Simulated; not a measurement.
# MoS₂: a line through a two-coordinate scan, part 2 of 2

Aim: follow the energy of MoS₂ (R3m, No. 160; 9 atoms in the cell) along one coordinate, opening across the cut, with the other held at slide along a1 − a2 (3.153 Å) = 0.333.

DFT PBE+D3(BJ), scalar-relativistic, plane waves, PAW. The steps go on from the part before.

### 6 Changed: ecutrho_ratio 8, mp_grid.grid [3, 3, 1], n_extra_bands 2, ecutwfc left out

Input file input.yaml:

```yaml
crystal:
  lattice:
    - [-1.5765748091, -2.7307076713, 0.0]
    - [1.5765748091, -2.7307076713, 0.0]
    - [-1.0510498728, 0.0, 18.3936700547]
  atoms:
    - { symbol: Mo, position: [0.7282518992, 1.2717481008, 0.8152443023] }
    - { symbol: Mo, position: [0.2789748744, 0.3876917923, 0.1630753768] }
    - { symbol: Mo, position: [0.5036133868, 0.8297199465, 0.4891598396] }
    - { symbol: S, position: [0.8086253187, 1.1913746813, 0.5741240439] }
    - { symbol: S, position: [0.0332638311, 0.6334028355, 0.9002085066] }
    - { symbol: S, position: [0.5839868063, 0.749346527, 0.2480395811] }
    - { symbol: S, position: [0.8652958323, 1.1347041677, 0.4041125032] }
    - { symbol: S, position: [0.0899343447, 0.576732322, 0.730196966] }
    - { symbol: S, position: [0.6406573199, 0.6926760135, 0.0780280404] }
basis:
  ecutrho_ratio: 8
kpoints:
  mp_grid: { grid: [3, 3, 1] }
hamiltonian:
  xc: pbe
  pseudopotentials: { kind: paw, paw: { folder: soft_1 } }
  dispersion: d3bj
scf:
  occupations: { method: gaussian, width: 0.05 }
  n_extra_bands: 2
output:
  forces: true
  eigenvalues: true
  stress: true
```

On the command line:

```console
$ dft run input.yaml --threads 2 --pin off --max-ram 4096MiB --backend cpu --events-out ev --progress --plain --runs-dir out
```

The log of the run, shortened:

```text
Warning: RAYON_NUM_THREADS=2 ignored (pool sized by the plan → 2); use --threads N
scf.n_extra_bands = 2 over 39 filled bands (N_el = 78.0): the run solves 41 bands
[...]
Pseudopotentials: kind: paw
Pseudopotential: Mo, paw, valence charge 14, recommended cutoff 420 eV (normal), <dir>
Pseudopotential: S, paw, valence charge 6, recommended cutoff 420 eV (normal), <dir>
Functional definition: PBE
[...]
Crystal: 9 atoms, lattice volume = 158.376 Å³
Basis set: ecut = 420 eV, 3067 PW (Γ), exchange–correlation on 60×60×360 points (8 copies of the dense FFT grid, shifted against one another)
Bands: 41, of which v1, the nominal top of the filled ones, is band 39 counted from 1 (38 counted from 0)
Symmetry: 1 space group operations
Space group: P1 (ITA 1), of the structure as read, at distance tolerance 5.4e-5 Å
k-points: 5 of 9 (time reversal used)
[...]
SCF iter  11: F=-20292.180642 eV  HF=-20292.180642 eV  |F-HF|=2.87e-8  |Δ(HF+E_count)|=   2.84e-8  Δρ=3.93e-6  dr2=5.34e-8  ethr=1.28e-10  ⟨swp⟩=11.8  Hψ=1048  notcnv=0
[...]
SCF converged after 11 iterations
Free energy (F): -20292.180642 eV
[...]
E sigma→0 (E₀):  -20292.180642 eV
Fermi energy:    11.709001 eV
[...]
--- Forces (eV/Å), atoms counted from 1 ---
  atom   1  Mo    -0.01019332    -0.00481176     0.00028326
  atom   2  Mo    -0.00064525     0.01068118    -0.01845854
  atom   3  Mo     0.00046224    -0.00008941     0.01004565
  atom   4  S      0.00045711     0.00025418    -0.25218761
  atom   5  S     -0.02135625    -0.04713162    -0.14284086
  atom   6  S      0.00127932    -0.00015027    -0.23955537
  atom   7  S     -0.00083758     0.00001609     0.24233127
  atom   8  S      0.00028777    -0.00078846     0.24814763
[...]
--- Stress (GPa, compression-positive) ---
        0.211505       0.050452       0.115546
        0.050452       0.269242       0.200488
        0.115546       0.200488      -0.616089
  P = ⅓ Tr σ = -0.0451 GPa (-0.451 kbar)
--- Band table (eV; the first three rows and the last of 5) ---
[...]
```

Run time: 4.7 s. Hardware: 2 threads of Arm Neoverse N1, shared host; peak memory 0.43 GiB.

| run | ending | energy change | pressure (GPa) | gap (eV) | force (eV/Å) | cycles | time |
| --- | --- | --- | --- | --- | --- | --- | --- |
| step 5 | converged | 0 | -0.1 | 0.87 | 0.08 | 8 | 64 s |
| variant | converged | +2.2 meV/atom | 0.0 | 1.11 | 0.25 | 11 | 4.7 s |

Changing the numerical grids, k-point mesh and band count moves the energy by +2.2 meV/atom, and the gap on the mesh goes from 0.87 to 1.11 eV and the largest force goes from 0.08 to 0.25 eV/Å. The mesh and an integration grid changed together, so this run can't say which moved the energy. A gap read on a mesh depends on which points the mesh holds, and a coarse mesh shifts the density too. Cost: 11 SCF cycles against 8, 4.7 s against 64 s.

### 7 Grid point (0.333, 1.00 Å)

Input file input.yaml:

```yaml
crystal:
  lattice:
    - [-1.5765748091, -2.7307076713, 0.0]
    - [1.5765748091, -2.7307076713, 0.0]
    - [-1.0510498728, 0.0, 18.9936700547]
  atoms:
    - { symbol: Mo, position: [0.7368362781, 1.2631637219, 0.7894911656] }
    - { symbol: Mo, position: [0.2806920294, 0.3859746373, 0.1579239118] }
    - { symbol: Mo, position: [0.5087641538, 0.8245691796, 0.4737075387] }
    - { symbol: S, position: [0.8146707438, 1.1853292562, 0.5559877687] }
    - { symbol: S, position: [0.0427428681, 0.6239237985, 0.8717713956] }
    - { symbol: S, position: [0.5865986194, 0.7467347139, 0.2402041418] }
    - { symbol: S, position: [0.8695510657, 1.1304489343, 0.3913468028] }
    - { symbol: S, position: [0.0976231901, 0.5690434766, 0.7071304297] }
    - { symbol: S, position: [0.6414789414, 0.691854392, 0.0755631759] }
basis:
  ecutwfc: 420
kpoints:
  mp_grid: { grid: [10, 10, 2] }
hamiltonian:
  xc: pbe
  pseudopotentials: { kind: paw, paw: { folder: soft_1 } }
  dispersion: d3bj
scf:
  occupations: { method: gaussian, width: 0.05 }
output:
  forces: true
  stress: true
  eigenvalues: true
```

On the command line:

```console
$ dft run input.yaml --threads 2 --pin off --max-ram 4096MiB --backend cpu --events-out ev --progress --plain --runs-dir out
```

The log of the run, shortened:

```text
Warning: RAYON_NUM_THREADS=2 ignored (pool sized by the plan → 2); use --threads N
[...]
[... 4 set-up lines as earlier in the session ...]
[...]
Crystal: 9 atoms, lattice volume = 163.542 Å³
Basis set: ecut = 420 eV, 3155 PW (Γ), exchange–correlation on 48×48×256 points (8 copies of the dense FFT grid, shifted against one another)
Bands: 48, of which v1, the nominal top of the filled ones, is band 39 counted from 1 (38 counted from 0)
[... 1 set-up line as earlier in the session ...]
Space group: P1 (ITA 1), of the structure as read, at distance tolerance 5.5e-5 Å
k-points: 104 of 200 (time reversal used)
[...]
SCF iter   1: F=—  HF=-20294.439246 eV  |F-HF|=—  |Δ(HF+E_count)|=         —  Δρ=5.99e-2  dr2=7.46e0  ethr=3.10e-3  ⟨swp⟩=10.6  Hψ=25284  notcnv=0
[...]
SCF iter  11: F=-20292.147308 eV  HF=-20292.147308 eV  |F-HF|=1.99e-8  |Δ(HF+E_count)|=   6.25e-8  Δρ=3.85e-6  dr2=3.79e-8  ethr=1.28e-10  ⟨swp⟩=12.5  Hψ=24235  notcnv=0
[...]
SCF converged after 11 iterations
Free energy (F): -20292.147308 eV
[...]
E sigma→0 (E₀):  -20292.147308 eV
Fermi energy:    11.125360 eV
[...]
--- Forces (eV/Å), atoms counted from 1 ---
  atom   1  Mo    -0.00104439    -0.00140438    -0.02414233
  atom   2  Mo     0.00064922     0.00153315     0.00232827
  atom   3  Mo     0.00000511     0.00000384     0.00597347
  atom   4  S     -0.00000372     0.00000782    -0.00372870
  atom   5  S     -0.00325123    -0.00648681     0.13604331
  atom   6  S     -0.00027492     0.00004935     0.01050791
  atom   7  S      0.00000104    -0.00000390    -0.00205679
  atom   8  S     -0.00017155     0.00021349    -0.00245923
[...]
--- Stress (GPa, compression-positive) ---
       -0.040745       0.007547       0.019235
        0.007547      -0.032168       0.032998
        0.019235       0.032998      -0.304683
  P = ⅓ Tr σ = -0.1259 GPa (-1.259 kbar)
--- Band table (eV; the first three rows and the last of 104) ---
[...]
```

Run time: 73 s. Hardware: 2 threads of Arm Neoverse N1, shared host; peak memory 0.77 GiB.

On the map this point reads 0.201 J/m².

### 8 Point (0.333, 2.20 Å)

Input file input.yaml:

```yaml
crystal:
  lattice:
    - [-1.5765748091, -2.7307076713, 0.0]
    - [1.5765748091, -2.7307076713, 0.0]
    - [-1.0510498728, 0.0, 20.1936700547]
  atoms:
    - { symbol: Mo, position: [0.7524746671, 1.2475253329, 0.7425759988] }
    - { symbol: Mo, position: [0.2838202158, 0.3828464508, 0.1485393525] }
    - { symbol: Mo, position: [0.5181474414, 0.8151858919, 0.4455576757] }
    - { symbol: S, position: [0.8256838537, 1.1743161463, 0.522948439] }
    - { symbol: S, position: [0.0600110793, 0.6066555874, 0.8199667622] }
    - { symbol: S, position: [0.591356628, 0.7419767053, 0.2259301159] }
    - { symbol: S, position: [0.8773029365, 1.1226970635, 0.3680911904] }
    - { symbol: S, position: [0.1116301621, 0.5550365045, 0.6651095136] }
    - { symbol: S, position: [0.6429757109, 0.6903576224, 0.0710728672] }
basis:
  ecutwfc: 420
kpoints:
  mp_grid: { grid: [10, 10, 2] }
hamiltonian:
  xc: pbe
  pseudopotentials: { kind: paw, paw: { folder: soft_1 } }
  dispersion: d3bj
scf:
  occupations: { method: gaussian, width: 0.05 }
output:
  forces: true
  stress: true
  eigenvalues: true
```

On the command line:

```console
$ dft run input.yaml --threads 2 --pin off --max-ram 4096MiB --backend cpu --events-out ev --progress --plain --runs-dir out
```

The log of the run, shortened:

```text
Warning: RAYON_NUM_THREADS=2 ignored (pool sized by the plan → 2); use --threads N
[...]
[... 4 set-up lines as earlier in the session ...]
[...]
Crystal: 9 atoms, lattice volume = 173.874 Å³
Basis set: ecut = 420 eV, 3355 PW (Γ), exchange–correlation on 48×48×288 points (8 copies of the dense FFT grid, shifted against one another)
Bands: 48, of which v1, the nominal top of the filled ones, is band 39 counted from 1 (38 counted from 0)
[... 1 set-up line as earlier in the session ...]
Space group: P1 (ITA 1), of the structure as read, at distance tolerance 5.6e-5 Å
k-points: 104 of 200 (time reversal used)
[...]
SCF iter   1: F=—  HF=-20294.349043 eV  |F-HF|=—  |Δ(HF+E_count)|=         —  Δρ=5.82e-2  dr2=7.48e0  ethr=3.10e-3  ⟨swp⟩=10.5  Hψ=25895  notcnv=0
[...]
SCF iter  11: F=-20292.046815 eV  HF=-20292.046815 eV  |F-HF|=1.12e-7  |Δ(HF+E_count)|=   6.34e-7  Δρ=5.64e-6  dr2=7.62e-8  ethr=1.28e-10  ⟨swp⟩=12.4  Hψ=28746  notcnv=0
[...]
SCF converged after 11 iterations
Free energy (F): -20292.046815 eV
[...]
E sigma→0 (E₀):  -20292.046815 eV
Fermi energy:    10.190325 eV
[...]
--- Forces (eV/Å), atoms counted from 1 ---
  atom   1  Mo    -0.00002922    -0.00003260    -0.04084144
  atom   2  Mo     0.00001059     0.00003749     0.02141503
  atom   3  Mo     0.00000030    -0.00000111     0.00737928
  atom   4  S      0.00000061     0.00000075    -0.00488398
  atom   5  S      0.00005009     0.00005456     0.10655396
  atom   6  S     -0.00000631     0.00000138     0.01333213
  atom   7  S     -0.00000087     0.00000062    -0.00225997
  atom   8  S     -0.00000515     0.00000645    -0.00662499
[...]
--- Stress (GPa, compression-positive) ---
        0.037281      -0.000045      -0.000038
       -0.000045       0.037204      -0.000047
       -0.000038      -0.000047      -0.071944
  P = ⅓ Tr σ = 0.0008 GPa (0.008 kbar)
--- Band table (eV; the first three rows and the last of 104) ---
[...]
```

Run time: 79 s. Hardware: 2 threads of Arm Neoverse N1, shared host; peak memory 0.81 GiB.

That is 0.388 J/m² from the zero.

### 9 The line in numbers

The summary covers parts 1 to 2.

```
opening across the cut (Å)  step  energy (J/m²)  slope (J/m² per Å)  pressure (GPa)  band gap on the k-mesh (eV)  largest force on an atom (eV/Å)
                     −0.25     3          0.353               −1.16            0.80                         0.56                             0.67
                      0.00     4          0.160               −0.45            0.30                         0.75                             0.28
                      0.40     5          0.103                0.06           −0.05                         0.87                             0.08
                      1.00     7          0.201                0.20           −0.13                         0.94                             0.14
                      2.20     8          0.388                0.10            0.00                         0.99                             0.11
```

Energies count from the perfect crystal. Slopes come from the forces (and the stress, where the cell changes), not from differences of energies.

| run | outcome |
| --- | --- |
| step 6, run with ecutrho_ratio 8, mp_grid.grid [3, 3, 1], n_extra_bands 2, ecutwfc left out (against step 5) | +2.2 meV/atom; the gap on the mesh goes from 0.87 to 1.11 eV; the largest force goes from 0.08 to 0.25 eV/Å |

**Reading.** Of the points computed the energy is lowest at 0.40 Å, 0.103 J/m² from the zero. The highest point computed, at 2.20 Å, lies 0.285 J/m² above the lowest. This is one cut through a surface in two coordinates; the map's lowest point lies off it. With the other coordinates free, the energies away from the reference would be the same or lower.

These are semilocal Kohn-Sham gaps, which aren't the measured quantity. Such gaps usually fall short of the measured ones.
